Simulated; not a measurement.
# Ni: a strain scan

The task, for Ni: see how energy and stress answer to the strain pattern (0, 1, 0, 0, 0, 0).

Method: DFT r2SCAN, scalar-relativistic, plane waves, PAW.

## Step 1: Starting point

It takes space group Im-3m (No. 229, cubic). Conventional cell: a = 2.767 Å, b = 2.767 Å, c = 2.767 Å, α = 90.00°, β = 90.00°, γ = 90.00°. Ni (site symmetry m-3m) has 8 Ni at 2.40 Å in its first shell of neighbours.

Structure file:

```cif
data_structure
_symmetry_space_group_name_H-M 'Im-3m'
_symmetry_Int_Tables_number 229
_cell_length_a 2.7674
_cell_length_b 2.7674
_cell_length_c 2.7674
_cell_angle_alpha 90.000
_cell_angle_beta 90.000
_cell_angle_gamma 90.000
_cell_volume 21.19
loop_
_atom_site_label
_atom_site_type_symbol
_atom_site_symmetry_multiplicity
_atom_site_Wyckoff_symbol
_atom_site_fract_x
_atom_site_fract_y
_atom_site_fract_z
_atom_site_occupancy
Ni1 Ni 2 a 0.00000 0.00000 0.00000 1
```

It goes back to an entry of the Materials Project, which need not be the stable form.

No relaxation comes first: the listed cell is the starting point.

## Step 2: The reference: the undisturbed cell on the scan's mesh

Input file input.yaml:

```yaml
crystal:
  lattice:
    - [-1.38371547, 1.38371547, 1.38371547]
    - [1.38371547, -1.38371547, 1.38371547]
    - [1.38371547, 1.38371547, -1.38371547]
  atoms:
    - { symbol: Ni, position: [0.0, 0.0, 0.0], spin: 0.78 }
basis:
  ecutwfc: 500
kpoints:
  mp_grid: { grid: [24, 24, 24] }
hamiltonian:
  xc: r2scan
scf:
  occupations: { method: gaussian, width: 0.15 }
output:
  forces: true
  stress: true
  eigenvalues: true
  populations: true
magnetization:
  spin_polarized: true
```

The run is started by

```sh
dft run input.yaml --threads 1 --pin off --max-ram 2560MiB --backend cpu --events-out ev --progress --plain --runs-dir out
```

The program printed (excerpt; [...] marks lines left out):

```text
Warning: RAYON_NUM_THREADS=1 ignored (pool sized by the plan → 1); use --threads N
[...]
Pseudopotentials: kind: paw
Pseudopotential: Ni, paw, valence charge 18, recommended cutoff 500 eV (meta_gga), Ni.paw
Functional definition: r2SCAN
[...]
Crystal: 1 atoms, lattice volume = 10.597 Å³
Basis set: ecut = 500 eV, 249 PW (Γ), exchange–correlation on 72×72×72 points (64 copies of the dense FFT grid, shifted against one another)
Bands: 14, of which v1, the nominal top of the filled ones, is band 9 counted from 1 (8 counted from 0)
Symmetry: 48 space group operations
Space group: Im-3m (ITA 229), of the structure as read, at distance tolerance 2.2e-5 Å
Magnetic group: BNS 229.140 (UNI 1642), of the structure as read, at distance tolerance 2.2e-5 Å
k-points: 413 of 13824
[...]
Starting moments: Σ|m| = 0.78 μB on 1 of 1 site
[...]
SCF iter   1: F=—  HF=-5844.207593 eV  |F-HF|=—  |Δ(HF+E_count)|=         —  Δρ=5.24e-2 (↑1.18e-2 ↓5.24e-2)  dr2=1.87e-1  dr2_τ=4.88e-3  dr2_m=7.70e-2  M=0.799 μB ∫|m|=0.854 μB  β_m=1.00  ethr=1.91e-3  ⟨swp⟩=3.5  Hψ=89439  notcnv=0
[...]
SCF iter  15: F=-5845.176464 eV  HF=-5845.176464 eV  |F-HF|=4.42e-9  |Δ(HF+E_count)|=   1.08e-7  Δρ=6.81e-6 (↑4.56e-6 ↓6.81e-6)  dr2=8.23e-9  dr2_τ=7.80e-12  dr2_m=1.42e-10  M=0.639 μB ∫|m|=0.766 μB  ethr=7.63e-12  ⟨swp⟩=5.3  Hψ=49834  notcnv=0
[...]
this state was not tested for a lower state beside it, because the mixer in use, unlike msr1, does not test its closes by its own steps (another_mixer; see scf.mixing.algorithm and scf.lower_state_search)
SCF converged after 15 iterations
Magnetization: 0.6391 μB (9.3196 up, 8.6804 down)
Absolute magnetization: 0.7671 μB (∫|ρ↑−ρ↓|, with the PAW one-centre terms)
Spin contamination: 0.0150 ħ² per cell (⟨S²⟩ above its minimum at these occupations)
Per-site moments (μB) at R_I (Å): [(0.6952984388376501, 0.9886245176193575)]
Free energy (F): -5845.176464 eV
[...]
E sigma→0 (E₀):  -5845.170229 eV
Entropy (-TS):   -0.012471 eV (-12.471 meV/atom)
Fermi energy:    18.497683 eV
[...]
--- Forces (eV/Å), atoms counted from 1 ---
  atom   1  Ni    -0.00000000     0.00000000    -0.00000000
[...]
--- Stress (GPa, compression-positive) ---
       -0.252383       0.000000      -0.000000
        0.000000      -0.252383      -0.000000
        0.000000       0.000000      -0.252383
  P = ⅓ Tr σ = -0.2524 GPa (-2.524 kbar)
--- Band table (eV; the first three rows and the last of 826) ---
  k-point 0 ↑: bands = ["-88.8831", "-47.6473", "-47.6473", "-47.6473", "8.9835", "15.7498", "15.7498", "15.7498", "17.3203", "17.3203", "45.9703", "45.9703", "45.9703", "51.0829"]
[...]
--- Löwdin populations: 1 site ---
  site symbol       q [e]    m [muB]
     0     Ni     17.7800     0.6803
  spilling = 0.012221 (of n_electrons = 18.000000)
```

It took 17 s on 1 thread of Intel Xeon 6975P-C (Granite Rapids), shared host; peak memory 0.48 GiB.

Site by site:

| atom | moment in the atom's sphere (μB) | Löwdin electrons |
| --- | --- | --- |
| Ni1 | 0.70 | 17.78 |

The Löwdin counts miss 0.22 of the 18 electrons, which the atomic orbitals do not span, so they are no charges.

Reference values: F = -5845.1765 eV; pressure -0.25 GPa; largest force 0.000 eV/Å; gap on the mesh none (metal).

## Step 3: The scan: a strain scan

The cell is strained by ε times the Voigt pattern (0, 1, 0, 0, 0, 0) (xx, yy, zz, yz, xz, xy; engineering shear), with fractional coordinates fixed (clamped ions). The stress on the pattern is the sum of the stress components weighted by it, tension positive.

## Step 4: At ε = -0.1500

input.yaml, as its differences from that of step 2:

```diff
@@ -2,5 +2,5 @@
   lattice:
-    - [-1.38371547, 1.38371547, 1.38371547]
-    - [1.38371547, -1.38371547, 1.38371547]
-    - [1.38371547, 1.38371547, -1.38371547]
+    - [-1.38371547, 1.1761581495, 1.38371547]
+    - [1.38371547, -1.1761581495, 1.38371547]
+    - [1.38371547, 1.1761581495, -1.38371547]
   atoms:
```

The run is started by

```sh
dft run input.yaml --threads 1 --pin off --max-ram 2560MiB --backend cpu --events-out ev --progress --plain --runs-dir out
```

The program printed (excerpt; [...] marks lines left out):

```text
Warning: RAYON_NUM_THREADS=1 ignored (pool sized by the plan → 1); use --threads N
[...]
[... 3 set-up lines as earlier in the session ...]
[...]
Crystal: 1 atoms, lattice volume = 9.008 Å³
Basis set: ecut = 500 eV, 217 PW (Γ), exchange–correlation on 72×72×72 points (64 copies of the dense FFT grid, shifted against one another)
Bands: 14, of which v1, the nominal top of the filled ones, is band 9 counted from 1 (8 counted from 0)
Symmetry: 16 space group operations
Space group: I4/mmm (ITA 139), of the structure as read, at distance tolerance 2.1e-5 Å
Magnetic group: BNS 139.531 (UNI 1191), of the structure as read, at distance tolerance 2.1e-5 Å
k-points: 1063 of 13824
[...]
Starting moments: Σ|m| = 0.78 μB on 1 of 1 site
[...]
Absolute magnetization: 0.7393 μB (∫|ρ↑−ρ↓|, with the PAW one-centre terms)
Spin contamination: 0.0125 ħ² per cell (⟨S²⟩ above its minimum at these occupations)
Per-site moments (μB) at R_I (Å): [(0.6723620920434389, 0.94179134176875)]
Free energy (F): -5844.979867 eV
[...]
E sigma→0 (E₀):  -5844.974716 eV
Entropy (-TS):   -0.010302 eV (-10.302 meV/atom)
Fermi energy:    22.667715 eV
[...]
--- Forces (eV/Å), atoms counted from 1 ---
  atom   1  Ni     0.00000000     0.00000000     0.00000000
[...]
--- Stress (GPa, compression-positive) ---
       50.528584       0.000000      -0.000000
        0.000000      57.272181      -0.000000
       -0.000000       0.000000      50.528584
  P = ⅓ Tr σ = 52.7765 GPa (527.765 kbar)
--- Band table (eV; the first three rows and the last of 2126) ---
  k-point 0 ↑: bands = ["-85.1456", "-43.9393", "-43.7223", "-43.7223", "11.8872", "18.6922", "19.9088", "19.9088", "20.1583", "21.8089", "49.8046", "49.8046", "55.5801", "56.2367"]
[...]
--- Löwdin populations: 1 site ---
  site symbol       q [e]    m [muB]
     0     Ni     17.7847     0.6569
  spilling = 0.011964 (of n_electrons = 18.000000)
```

Run time: 41 s. Hardware: 1 thread of Intel Xeon 6975P-C (Granite Rapids), shared host; peak memory 0.65 GiB.

Site by site:

| atom | moment in the atom's sphere (μB) | Löwdin electrons |
| --- | --- | --- |
| Ni1 | 0.67 | 17.78 |

The Löwdin counts miss 0.22 of the 18 electrons, which the atomic orbitals do not span, so they are no charges.

## Step 5: ε = 0.1125

input.yaml, as its differences from that of step 4:

```diff
@@ -2,5 +2,5 @@
   lattice:
-    - [-1.38371547, 1.1761581495, 1.38371547]
-    - [1.38371547, -1.1761581495, 1.38371547]
-    - [1.38371547, 1.1761581495, -1.38371547]
+    - [-1.38371547, 1.5393834604, 1.38371547]
+    - [1.38371547, -1.5393834604, 1.38371547]
+    - [1.38371547, 1.5393834604, -1.38371547]
   atoms:
```

The run is started by

```sh
dft run input.yaml --threads 1 --pin off --max-ram 2560MiB --backend cpu --events-out ev --progress --plain --runs-dir out
```

The program printed (excerpt; [...] marks lines left out):

```text
[...]
this state was not tested for a lower state beside it, because the mixer in use, unlike msr1, does not test its closes by its own steps (another_mixer; see scf.mixing.algorithm and scf.lower_state_search)
SCF converged after 26 iterations
Magnetization: 0.7270 μB (9.3635 up, 8.6365 down)
Absolute magnetization: 0.8960 μB (∫|ρ↑−ρ↓|, with the PAW one-centre terms)
Spin contamination: 0.0225 ħ² per cell (⟨S²⟩ above its minimum at these occupations)
Per-site moments (μB) at R_I (Å): [(0.798728791666052, 1.027037065978864)]
Free energy (F): -5845.126157 eV
[...]
E sigma→0 (E₀):  -5845.116469 eV
Entropy (-TS):   -0.019375 eV (-19.375 meV/atom)
Fermi energy:    16.287625 eV
[...]
--- Forces (eV/Å), atoms counted from 1 ---
  atom   1  Ni    -0.00000000    -0.00000000     0.00000000
[...]
--- Stress (GPa, compression-positive) ---
      -20.802970       0.000000       0.000000
        0.000000     -11.757198      -0.000000
        0.000000      -0.000000     -20.802970
  P = ⅓ Tr σ = -17.7877 GPa (-177.877 kbar)
--- Band table (eV; the first three rows and the last of 2126) ---
  k-point 0 ↑: bands = ["-91.2032", "-50.0382", "-50.0382", "-49.9547", "7.3983", "13.4478", "13.4478", "14.0169", "14.4362", "15.1450", "41.1626", "43.0303", "43.0303", "45.8254"]
[...]
--- Löwdin populations: 1 site ---
  site symbol       q [e]    m [muB]
     0     Ni     17.7753     0.7803
  spilling = 0.012481 (of n_electrons = 18.000000)
```

Wall time 73 s (1 thread of Intel Xeon 6975P-C (Granite Rapids), shared host); peak memory 0.85 GiB.

## Step 6: At ε = -0.0750

input.yaml, as its differences from that of step 5:

```diff
@@ -2,5 +2,5 @@
   lattice:
-    - [-1.38371547, 1.5393834604, 1.38371547]
-    - [1.38371547, -1.5393834604, 1.38371547]
-    - [1.38371547, 1.5393834604, -1.38371547]
+    - [-1.38371547, 1.2799368098, 1.38371547]
+    - [1.38371547, -1.2799368098, 1.38371547]
+    - [1.38371547, 1.2799368098, -1.38371547]
   atoms:
```

The run is started by

```sh
dft run input.yaml --threads 1 --pin off --max-ram 2560MiB --backend cpu --events-out ev --progress --plain --runs-dir out
```

The program printed (excerpt; [...] marks lines left out):

```text
[...]
the search or the solves at the SCF's close seem to have found levels that the self-consistency loop had missed (the run counts 1). By its estimate they hold under 1e-12 electrons; where the run keeps them, the occupations were computed again with them
this state was not tested for a lower state beside it, because the mixer in use, unlike msr1, does not test its closes by its own steps (another_mixer; see scf.mixing.algorithm and scf.lower_state_search)
SCF converged after 17 iterations
Magnetization: 0.6312 μB (9.3156 up, 8.6844 down)
Absolute magnetization: 0.7518 μB (∫|ρ↑−ρ↓|, with the PAW one-centre terms)
Spin contamination: 0.0132 ħ² per cell (⟨S²⟩ above its minimum at these occupations)
Per-site moments (μB) at R_I (Å): [(0.6847749551701816, 0.9645424301641958)]
Free energy (F): -5845.143596 eV
[...]
E sigma→0 (E₀):  -5845.136567 eV
Entropy (-TS):   -0.014057 eV (-14.057 meV/atom)
Fermi energy:    20.412403 eV
[...]
--- Forces (eV/Å), atoms counted from 1 ---
  atom   1  Ni     0.00000000     0.00000000     0.00000000
[...]
--- Stress (GPa, compression-positive) ---
       22.267194       0.000000       0.000000
       -0.000000      15.519153      -0.000000
        0.000000       0.000000      22.267194
  P = ⅓ Tr σ = 20.0178 GPa (200.178 kbar)
--- Band table (eV; the first three rows and the last of 2126) ---
  k-point 0 ↑: bands = ["-87.1587", "-45.9539", "-45.8371", "-45.8371", "10.2972", "17.1079", "17.6271", "17.6271", "18.6840", "19.4139", "47.8448", "47.8448", "50.2080", "53.5320"]
[...]
--- Löwdin populations: 1 site ---
  site symbol       q [e]    m [muB]
     0     Ni     17.7808     0.6698
  spilling = 0.012175 (of n_electrons = 18.000000)
```

Wall time 50 s (1 thread of Intel Xeon 6975P-C (Granite Rapids), shared host); peak memory 0.66 GiB.

## Step 7: At ε = 0.0375

input.yaml, as its differences from that of step 6:

```diff
@@ -2,5 +2,5 @@
   lattice:
-    - [-1.38371547, 1.2799368098, 1.38371547]
-    - [1.38371547, -1.2799368098, 1.38371547]
-    - [1.38371547, 1.2799368098, -1.38371547]
+    - [-1.38371547, 1.4356048001, 1.38371547]
+    - [1.38371547, -1.4356048001, 1.38371547]
+    - [1.38371547, 1.4356048001, -1.38371547]
   atoms:
```

The run is started by

```sh
dft run input.yaml --threads 1 --pin off --max-ram 2560MiB --backend cpu --events-out ev --progress --plain --runs-dir out
```

The program printed (excerpt; [...] marks lines left out):

```text
Warning: RAYON_NUM_THREADS=1 ignored (pool sized by the plan → 1); use --threads N
[...]
[... 3 set-up lines as earlier in the session ...]
[...]
Crystal: 1 atoms, lattice volume = 10.995 Å³
Basis set: ecut = 500 eV, 289 PW (Γ), exchange–correlation on 72×72×72 points (64 copies of the dense FFT grid, shifted against one another)
Bands: 14, of which v1, the nominal top of the filled ones, is band 9 counted from 1 (8 counted from 0)
[... 1 set-up line as earlier in the session ...]
Space group: I4/mmm (ITA 139), of the structure as read, at distance tolerance 2.2e-5 Å
Magnetic group: BNS 139.531 (UNI 1191), of the structure as read, at distance tolerance 2.2e-5 Å
k-points: 1063 of 13824
[...]
Starting moments: Σ|m| = 0.78 μB on 1 of 1 site
[...]
Absolute magnetization: 0.7969 μB (∫|ρ↑−ρ↓|, with the PAW one-centre terms)
Spin contamination: 0.0167 ħ² per cell (⟨S²⟩ above its minimum at these occupations)
Per-site moments (μB) at R_I (Å): [(0.7189060383936259, 1.001134877970553)]
Free energy (F): -5845.169629 eV
[...]
E sigma→0 (E₀):  -5845.163012 eV
Entropy (-TS):   -0.013235 eV (-13.235 meV/atom)
Fermi energy:    17.677631 eV
[...]
--- Forces (eV/Å), atoms counted from 1 ---
  atom   1  Ni     0.00000000     0.00000000     0.00000000
[...]
--- Stress (GPa, compression-positive) ---
       -8.638134       0.000000       0.000000
        0.000000      -5.079459      -0.000000
        0.000000       0.000000      -8.638134
  P = ⅓ Tr σ = -7.4519 GPa (-74.519 kbar)
--- Band table (eV; the first three rows and the last of 2126) ---
  k-point 0 ↑: bands = ["-89.6866", "-48.4727", "-48.4727", "-48.4572", "8.4107", "14.9217", "14.9217", "15.1340", "16.3519", "16.5973", "44.1883", "45.0181", "45.0181", "49.2933"]
[...]
--- Löwdin populations: 1 site ---
  site symbol       q [e]    m [muB]
     0     Ni     17.7793     0.7030
  spilling = 0.012259 (of n_electrons = 18.000000)
```

Wall time 54 s (1 thread of Intel Xeon 6975P-C (Granite Rapids), shared host); peak memory 0.69 GiB.

## Step 8: At ε = 0.1500

input.yaml, as its differences from that of step 7:

```diff
@@ -2,5 +2,5 @@
   lattice:
-    - [-1.38371547, 1.4356048001, 1.38371547]
-    - [1.38371547, -1.4356048001, 1.38371547]
-    - [1.38371547, 1.4356048001, -1.38371547]
+    - [-1.38371547, 1.5912727905, 1.38371547]
+    - [1.38371547, -1.5912727905, 1.38371547]
+    - [1.38371547, 1.5912727905, -1.38371547]
   atoms:
```

The run is started by

```sh
dft run input.yaml --threads 1 --pin off --max-ram 2560MiB --backend cpu --events-out ev --progress --plain --runs-dir out
```

The program printed (excerpt; [...] marks lines left out):

```text
Warning: RAYON_NUM_THREADS=1 ignored (pool sized by the plan → 1); use --threads N
[...]
[... 3 set-up lines as earlier in the session ...]
[...]
Crystal: 1 atoms, lattice volume = 12.187 Å³
Basis set: ecut = 500 eV, 305 PW (Γ), exchange–correlation on 80×80×80 points (64 copies of the dense FFT grid, shifted against one another)
Bands: 14, of which v1, the nominal top of the filled ones, is band 9 counted from 1 (8 counted from 0)
[... 1 set-up line as earlier in the session ...]
Space group: I4/mmm (ITA 139), of the structure as read, at distance tolerance 2.3e-5 Å
Magnetic group: BNS 139.531 (UNI 1191), of the structure as read, at distance tolerance 2.3e-5 Å
k-points: 1063 of 13824
[...]
Starting moments: Σ|m| = 0.78 μB on 1 of 1 site
[...]
Spin contamination: 0.0265 ħ² per cell (⟨S²⟩ above its minimum at these occupations)
Per-site moments (μB) at R_I (Å): [(0.847829308531445, 1.0404069486495195)]
Free energy (F): -5845.093215 eV
[...]
E sigma→0 (E₀):  -5845.083723 eV
Entropy (-TS):   -0.018984 eV (-18.984 meV/atom)
Fermi energy:    15.670411 eV
[...]
--- Forces (eV/Å), atoms counted from 1 ---
  atom   1  Ni     0.00000000     0.00000000     0.00000000
[...]
--- Stress (GPa, compression-positive) ---
      -24.562856       0.000000       0.000000
        0.000000     -14.907787      -0.000000
        0.000000       0.000000     -24.562856
  P = ⅓ Tr σ = -21.3445 GPa (-213.445 kbar)
--- Band table (eV; the first three rows and the last of 2126) ---
  k-point 0 ↑: bands = ["-91.9087", "-50.7714", "-50.7714", "-50.6362", "6.9443", "12.7926", "12.7926", "13.4692", "13.5536", "14.4419", "39.8683", "41.9961", "41.9961", "43.9826"]
[...]
--- Löwdin populations: 1 site ---
  site symbol       q [e]    m [muB]
     0     Ni     17.7730     0.8286
  spilling = 0.012612 (of n_electrons = 18.000000)
```

Wall time 58 s (1 thread of Intel Xeon 6975P-C (Granite Rapids), shared host); peak memory 0.72 GiB.

## Step 9: At ε = -0.1125

input.yaml, as its differences from that of step 8:

```diff
@@ -2,5 +2,5 @@
   lattice:
-    - [-1.38371547, 1.5912727905, 1.38371547]
-    - [1.38371547, -1.5912727905, 1.38371547]
-    - [1.38371547, 1.5912727905, -1.38371547]
+    - [-1.38371547, 1.2280474796, 1.38371547]
+    - [1.38371547, -1.2280474796, 1.38371547]
+    - [1.38371547, 1.2280474796, -1.38371547]
   atoms:
```

The run is started by

```sh
dft run input.yaml --threads 1 --pin off --max-ram 2560MiB --backend cpu --events-out ev --progress --plain --runs-dir out
```

The program printed (excerpt; [...] marks lines left out):

```text
[...]
the search or the solves at the SCF's close seem to have found levels that the self-consistency loop had missed (the run counts 2). By its estimate they hold under 1e-12 electrons; where the run keeps them, the occupations were computed again with them
this state was not tested for a lower state beside it, because the mixer in use, unlike msr1, does not test its closes by its own steps (another_mixer; see scf.mixing.algorithm and scf.lower_state_search)
SCF converged after 17 iterations
Magnetization: 0.6255 μB (9.3128 up, 8.6872 down)
Absolute magnetization: 0.7473 μB (∫|ρ↑−ρ↓|, with the PAW one-centre terms)
Spin contamination: 0.0132 ħ² per cell (⟨S²⟩ above its minimum at these occupations)
Per-site moments (μB) at R_I (Å): [(0.6794205089290847, 0.9529944225152694)]
Free energy (F): -5845.087332 eV
[...]
E sigma→0 (E₀):  -5845.081229 eV
Entropy (-TS):   -0.012206 eV (-12.206 meV/atom)
Fermi energy:    21.501718 eV
[...]
--- Forces (eV/Å), atoms counted from 1 ---
  atom   1  Ni    -0.00000000    -0.00000000    -0.00000000
[...]
--- Stress (GPa, compression-positive) ---
       35.792844       0.000000       0.000000
       -0.000000      31.282239      -0.000000
        0.000000       0.000000      35.792844
  P = ⅓ Tr σ = 34.2893 GPa (342.893 kbar)
--- Band table (eV; the first three rows and the last of 2126) ---
  k-point 0 ↑: bands = ["-86.1973", "-45.0078", "-44.8221", "-44.8221", "11.0543", "17.8714", "18.7074", "18.7074", "19.3916", "20.5690", "48.8041", "48.8041", "52.7334", "54.9232"]
[...]
--- Löwdin populations: 1 site ---
  site symbol       q [e]    m [muB]
     0     Ni     17.7819     0.6639
  spilling = 0.012118 (of n_electrons = 18.000000)
```

It took 45 s on 1 thread of Intel Xeon 6975P-C (Granite Rapids), shared host; peak memory 0.66 GiB.

## Step 10: Point ε = 0.0750

input.yaml, as its differences from that of step 9:

```diff
@@ -2,5 +2,5 @@
   lattice:
-    - [-1.38371547, 1.2280474796, 1.38371547]
-    - [1.38371547, -1.2280474796, 1.38371547]
-    - [1.38371547, 1.2280474796, -1.38371547]
+    - [-1.38371547, 1.4874941302, 1.38371547]
+    - [1.38371547, -1.4874941302, 1.38371547]
+    - [1.38371547, 1.4874941302, -1.38371547]
   atoms:
```

The run is started by

```sh
dft run input.yaml --threads 1 --pin off --max-ram 2560MiB --backend cpu --events-out ev --progress --plain --runs-dir out
```

The program printed (excerpt; [...] marks lines left out):

```text
[...]
this state was not tested for a lower state beside it, because the mixer in use, unlike msr1, does not test its closes by its own steps (another_mixer; see scf.mixing.algorithm and scf.lower_state_search)
SCF converged after 21 iterations
Magnetization: 0.6844 μB (9.3422 up, 8.6578 down)
Absolute magnetization: 0.8362 μB (∫|ρ↑−ρ↓|, with the PAW one-centre terms)
Spin contamination: 0.0188 ħ² per cell (⟨S²⟩ above its minimum at these occupations)
Per-site moments (μB) at R_I (Å): [(0.7496654658361146, 1.0139427711778282)]
Free energy (F): -5845.152044 eV
[...]
E sigma→0 (E₀):  -5845.144112 eV
Entropy (-TS):   -0.015865 eV (-15.865 meV/atom)
Fermi energy:    16.936918 eV
[...]
--- Forces (eV/Å), atoms counted from 1 ---
  atom   1  Ni    -0.00000000    -0.00000000    -0.00000000
[...]
--- Stress (GPa, compression-positive) ---
      -15.410614       0.000000       0.000000
        0.000000      -8.964202      -0.000000
        0.000000       0.000000     -15.410614
  P = ⅓ Tr σ = -13.2618 GPa (-132.618 kbar)
--- Band table (eV; the first three rows and the last of 2126) ---
  k-point 0 ↑: bands = ["-90.4521", "-49.2572", "-49.2572", "-49.2300", "7.8845", "14.1575", "14.1575", "14.5579", "15.4149", "15.8711", "42.5931", "44.0392", "44.0392", "47.6542"]
[...]
--- Löwdin populations: 1 site ---
  site symbol       q [e]    m [muB]
     0     Ni     17.7781     0.7325
  spilling = 0.012328 (of n_electrons = 18.000000)
```

Wall time 61 s (1 thread of Intel Xeon 6975P-C (Granite Rapids), shared host); peak memory 0.7 GiB.

(Part 1 of 2 ends here.)
